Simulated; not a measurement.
# GeNH₂+ (triplet): one geometry, many settings, part 2 of 2

Gaussian basis; the settings change from run to run. Earlier steps stand in the parts before.

**7. NEVPT2(6,7)/cc-pVDZ**

File in.yaml:

```yaml
crystal:
  periodic: [false, false, false]
  atoms:
    - {symbol: Ge, position_ang: [0.000000, -0.050581, 0.287692]}
    - {symbol: N, position_ang: [0.000000, 0.199167, -1.406789]}
    - {symbol: H, position_ang: [0.000000, 1.385599, 0.948607]}
    - {symbol: H, position_ang: [0.000000, -0.508046, -2.132666]}
basis:
  gaussian: {orbitals: cc-pVDZ}
total_charge: 1
magnetization: {spin_polarized: false, initial_magnetization: 2}
correlation: {method: sc_nevpt2, electrons: outside_noble_gas, active_space: {window: {electrons: 6, orbitals: 7}}}
output: {forces: true}
```

Started as:

```console
dft run in.yaml --threads 1 --pin off --events-out ev --progress --plain --max-ram 2393MiB
```

Standard output:

```text
Functional definition: HF
  name "HF"
  cite "Fock, Z. Phys. 61, 126 (1930) doi:10.1007/BF01340294"
  parent pbe
  exchange = exact_x
  correlation = 0
551 factors; integrals over basis functions are off by at most 1.2e-3 eV
mean field evaluation 1: about -57963.1763 eV, gradient 5.5e1 eV
mean field evaluation 2: about -57963.1788 eV, gradient 5.5e1 eV
mean field evaluation 4: about -57974.4447 eV, gradient 6.8e0 eV
mean field evaluation 8: about -57975.5897 eV, gradient 5.1e-1 eV
mean field evaluation 16: about -57975.6581 eV, gradient 4.9e-5 eV
mean field evaluation 32: about -57975.0725 eV, gradient 1.4e0 eV
mean field evaluation 64: about -57970.5247 eV, gradient 7.8e0 eV
mean field evaluation 96: about -57975.0952 eV, gradient 3.0e-2 eV
mean field -57975.65805383 eV, -2130.5661361660 hartree, gradient 1.4e-6 eV, S^2 2.000000; 7 other end points of the search recorded, 0 dependent functions left out
reference -57975.65805383 eV, -2130.5661361660 hartree; 21, 19 occupied and 30, 32 virtual orbitals, 551 factors
state -57977.38666024 eV, -2130.6296612799 hartree
state -57977.38666024 eV, -2130.6296612799 hartree; corrected -57981.02200664 eV, -2130.7632577959 hartree
state -57977.36197184 eV, -2130.6287539979 hartree
state -57977.36197184 eV, -2130.6287539979 hartree; corrected -57981.00989655 eV, -2130.7628127582 hartree
state -57977.38666024 eV, -2130.6296612799 hartree; corrected -57981.02200664 eV, -2130.7632577959 hartree
state -57977.09201784 eV, -2130.6188333711 hartree
state -57977.09201784 eV, -2130.6188333711 hartree; corrected -57981.28238659 eV, -2130.7728265823 hartree
state -57977.09201784 eV, -2130.6188333711 hartree; corrected -57981.28238659 eV, -2130.7728265823 hartree
the orbitals are reached from a further start. From the first start the search ends at -57977.36194093 eV, -2130.6287528619 hartree
the calculation of the forces begins
WARN: the results are in doubt because another end's mean lies 0.295 eV lower, and its corrected mean 0.260 eV higher
Total energy: -57981.28238659 eV, -2130.7728265823 hartree
Atom 0 at     0.000000    -0.050581     0.287692 Å, force    -0.000000    -0.617965     4.633456 eV/Å
Atom 1 at     0.000000     0.199167    -1.406789 Å, force     0.000000     1.223653    -3.920863 eV/Å
Atom 2 at     0.000000     1.385599     0.948607 Å, force    -0.000000     0.002200     0.027749 eV/Å
Atom 3 at     0.000000    -0.508046    -2.132666 Å, force    -0.000000    -0.607888    -0.740342 eV/Å
Dipole moment:     0.000000    -0.175693    -0.156710 e Å
In doubt: another end's mean lies 0.295 eV lower, and its corrected mean 0.260 eV higher
```

It took 11 s on 1 thread of Intel Xeon 6975P-C, shared host.

From the report: 600 determinants; active occupations 1.97, 1.95, 1.01, 0.99, 0.03, 0.03, 0.02. The program marks this result as in doubt; its last lines say why.

**8. HF/STO-3G**

File in.yaml:

```yaml
crystal:
  periodic: [false, false, false]
  atoms:
    - {symbol: Ge, position_ang: [0.000000, -0.050581, 0.287692]}
    - {symbol: N, position_ang: [0.000000, 0.199167, -1.406789]}
    - {symbol: H, position_ang: [0.000000, 1.385599, 0.948607]}
    - {symbol: H, position_ang: [0.000000, -0.508046, -2.132666]}
basis:
  gaussian: {orbitals: STO-3G}
total_charge: 1
magnetization: {spin_polarized: true, initial_magnetization: 2}
hamiltonian: {xc: hf}
output: {orbitals: {seedname: orbitals}}
```

Same command.

Standard output:

```text
Functional definition: HF
  name "HF"
  cite "Fock, Z. Phys. 61, 126 (1930) doi:10.1007/BF01340294"
  parent pbe
  exchange = exact_x
  correlation = 0
270 factors; integrals over basis functions are off by at most 3.2e-5 eV
mean field evaluation 1: about -57315.1145 eV, gradient 1.4e1 eV
mean field evaluation 2: about -57315.1333 eV, gradient 1.4e1 eV
mean field evaluation 4: about -57316.9010 eV, gradient 1.5e0 eV
mean field evaluation 8: about -57317.0336 eV, gradient 1.5e-1 eV
mean field evaluation 16: about -57317.0346 eV, gradient 7.9e-6 eV
mean field evaluation 32: about -57316.5302 eV, gradient 1.1e0 eV
mean field evaluation 64: about -57309.5457 eV, gradient 1.7e1 eV
mean field evaluation 96: about -57317.0346 eV, gradient 3.0e-6 eV
mean field -57317.03463612 eV, -2106.3621719960 hartree, gradient 5.1e-6 eV, S^2 2.034180; 4 other end points of the search recorded, 0 dependent functions left out
reference -57317.03463612 eV, -2106.3621719960 hartree; 21, 19 occupied and 4, 6 virtual orbitals, 270 factors
Total energy: -57317.03463612 eV, -2106.3621719960 hartree
```

It took 0.27 s on 1 thread of Intel Xeon 6975P-C, shared host.

From the report: ⟨S²⟩ of the determinant 2.034 (pure triplet: 2.00).

**9. NEVPT2(14,8)/cc-pVDZ**

in.yaml, as its differences from that of step 8:

```diff
@@ -8,6 +8,5 @@
 basis:
-  gaussian: {orbitals: STO-3G}
+  gaussian: {orbitals: cc-pVDZ}
 total_charge: 1
-magnetization: {spin_polarized: true, initial_magnetization: 2}
-hamiltonian: {xc: hf}
-output: {orbitals: {seedname: orbitals}}
+magnetization: {spin_polarized: false, initial_magnetization: 2}
+correlation: {method: sc_nevpt2, electrons: valence, active_space: {window: {electrons: 14, orbitals: 8}, states: [{multiplicity: 3, weights: [1, 1, 0.5]}], root: 0}}
```

The command is unchanged.

Standard output:

```text
Functional definition: HF
  name "HF"
  cite "Fock, Z. Phys. 61, 126 (1930) doi:10.1007/BF01340294"
  parent pbe
  exchange = exact_x
  correlation = 0
996 factors; integrals over basis functions are off by at most 2.2e-7 eV
mean field evaluation 1: about -57972.1083 eV, gradient 3.5e1 eV
mean field evaluation 2: about -57972.1562 eV, gradient 3.5e1 eV
mean field evaluation 4: about -57975.4689 eV, gradient 5.7e0 eV
mean field evaluation 8: about -57975.6540 eV, gradient 7.6e-1 eV
mean field evaluation 16: about -57974.1226 eV, gradient 1.1e1 eV
mean field evaluation 32: about -57975.6549 eV, gradient 1.6e-1 eV
mean field evaluation 64: about -57972.1098 eV, gradient 3.5e1 eV
mean field -57975.65826071 eV, -2130.5661437684 hartree, gradient 2.6e-6 eV, S^2 2.000000; 6 other end points of the search recorded, 0 dependent functions left out
reference -57975.65826071 eV, -2130.5661437684 hartree; 21, 19 occupied and 30, 32 virtual orbitals, 996 factors
state -57975.58544844 eV, -2130.5634679669 hartree
state -57975.00141193 eV, -2130.5420050212 hartree
state -57970.98569970 eV, -2130.3944303187 hartree
state -57975.58544844 eV, -2130.5634679669 hartree; corrected -57980.75022667 eV, -2130.7532700659 hartree
state -57975.00141193 eV, -2130.5420050212 hartree; corrected -57980.08344806 eV, -2130.7287664041 hartree
state -57970.98569970 eV, -2130.3944303187 hartree; corrected -57977.13577537 eV, -2130.6204414306 hartree
WARN: 2 active orbitals are nearly empty or full. The corrections depend on them more than the energy does, and are more stable in an active space without them
Total energy: -57980.75022667 eV, -2130.7532700659 hartree
```

It took 14 s on 1 thread of Intel Xeon 6975P-C, shared host.

From the report: 24 determinants; active occupations (of the averaged states) 2.00, 2.00, 2.00, 1.99, 1.81, 1.60, 1.58, 1.02. The report marks this result as in doubt.

**10. NEVPT2(4,3)/6-31G***

File in.yaml:

```yaml
crystal:
  periodic: [false, false, false]
  atoms:
    - {symbol: Ge, position_ang: [0.000000, -0.050581, 0.287692]}
    - {symbol: N, position_ang: [0.000000, 0.199167, -1.406789]}
    - {symbol: H, position_ang: [0.000000, 1.385599, 0.948607]}
    - {symbol: H, position_ang: [0.000000, -0.508046, -2.132666]}
basis:
  gaussian: {orbitals: "6-31G*", fitting: {mean_field: def2-universal-jkfit}}
total_charge: 1
magnetization: {spin_polarized: false, initial_magnetization: 2}
correlation: {method: sc_nevpt2, electrons: outside_noble_gas, active_space: {window: {electrons: 4, orbitals: 3}, states: [{multiplicity: 3, weights: [1, 1]}]}}
output: {forces: true}
```

Same command.

Standard output:

```text
Functional definition: HF
  name "HF"
  cite "Fock, Z. Phys. 61, 126 (1930) doi:10.1007/BF01340294"
  parent pbe
  exchange = exact_x
  correlation = 0
379 factors; integrals over basis functions are off by at most 9.2e-2 eV
mean field evaluation 1: about -57955.8017 eV, gradient 5.6e1 eV
mean field evaluation 2: about -57943.7170 eV, gradient 7.7e1 eV
mean field evaluation 4: about -57968.3578 eV, gradient 2.8e0 eV
mean field evaluation 8: about -57968.4622 eV, gradient 1.9e-1 eV
mean field evaluation 16: about -57967.8991 eV, gradient 1.2e-1 eV
mean field evaluation 32: about -57968.4619 eV, gradient 9.6e-2 eV
mean field evaluation 64: about -57968.4617 eV, gradient 3.0e-1 eV
mean field -57968.46277282 eV, -2130.3017144657 hartree, gradient 2.7e-6 eV, S^2 2.000000; 7 other end points of the search recorded, 0 dependent functions left out
reference -57968.46277282 eV, -2130.3017144657 hartree; 21, 19 occupied and 33, 35 virtual orbitals, 379 factors
state -57968.39182449 eV, -2130.2991071629 hartree
state -57967.82119199 eV, -2130.2781368052 hartree
state -57968.39182449 eV, -2130.2991071629 hartree; corrected -57973.51416653 eV, -2130.4873497607 hartree
state -57967.82119199 eV, -2130.2781368052 hartree; corrected -57972.84698597 eV, -2130.4628313274 hartree
the calculation of the forces begins
Total energy: -57973.18057625 eV, -2130.4750905440 hartree
Atom 0 at     0.000000    -0.050581     0.287692 Å, force    -0.000000     0.431175     3.169583 eV/Å
Atom 1 at     0.000000     0.199167    -1.406789 Å, force     0.000000    -0.193324    -2.496800 eV/Å
Atom 2 at     0.000000     1.385599     0.948607 Å, force     0.000000    -0.273023     0.199513 eV/Å
Atom 3 at     0.000000    -0.508046    -2.132666 Å, force    -0.000000     0.035172    -0.872296 eV/Å
Dipole moment:     0.000000    -0.181361    -0.082339 e Å
```

Run time: 1.9 s. Hardware: 1 thread of Intel Xeon 6975P-C, shared host.

From the report: 4 determinants; active occupations (of the averaged states) 1.50, 1.50, 1.00.

**11. All runs side by side**

Where basis and cores are those of an earlier UCCSDT(Q)/cc-pVDZ run (-57982.0940 eV), and the state is the same kind, the miss against it is given. † marks a result that the program doubts.

```csv
level,correlated,functions,energy (eV),from UCCSDT(Q) (meV),time
MP2 on UHF/cc-pVDZ,valence,51,-57981.5134,,1.3 s
BCCD on UHF/cc-pVDZ,valence,51,-57982.3362,,4.8 s
"NEVPT4(SD)(4,3)/STO-3G †",valence,25,-57319.3209,,0.78 s
BCCD on UHF/6-31G*,valence,54,-57978.6716,,4.9 s
CISD/cc-pVDZ,outside noble gas,51,-57981.4625,631.6,1.3 s
"NEVPT2(6,7)/cc-pVDZ †",outside noble gas,51,-57981.2824,811.7,11 s
HF/STO-3G,,25,-57317.0346,,0.27 s
"NEVPT2(14,8)/cc-pVDZ (lowest root of an average) †",valence,51,-57980.7502,,14 s
"NEVPT2(4,3)/6-31G* (mean of several states)",outside noble gas,54,-57973.1806,,1.9 s
```

**12. Summary of results**

This closing draws on all 2 parts.

| quantity | value |
| --- | --- |
| runs | 9 |
| quickest | HF/STO-3G, 0.27 s |
| slowest | NEVPT2(14,8)/cc-pVDZ (lowest root of an average) †, 14 s |

**Reading.** Total energies in different bases, with other cores or another treatment of relativity can't be set against each other. NEVPT2(14,8)/cc-pVDZ (lowest root of an average) † took 50 times as long as HF/STO-3G; the jobs differ in more than the method. Among the correlated runs with a miss given, it spans +632 to +812 meV.
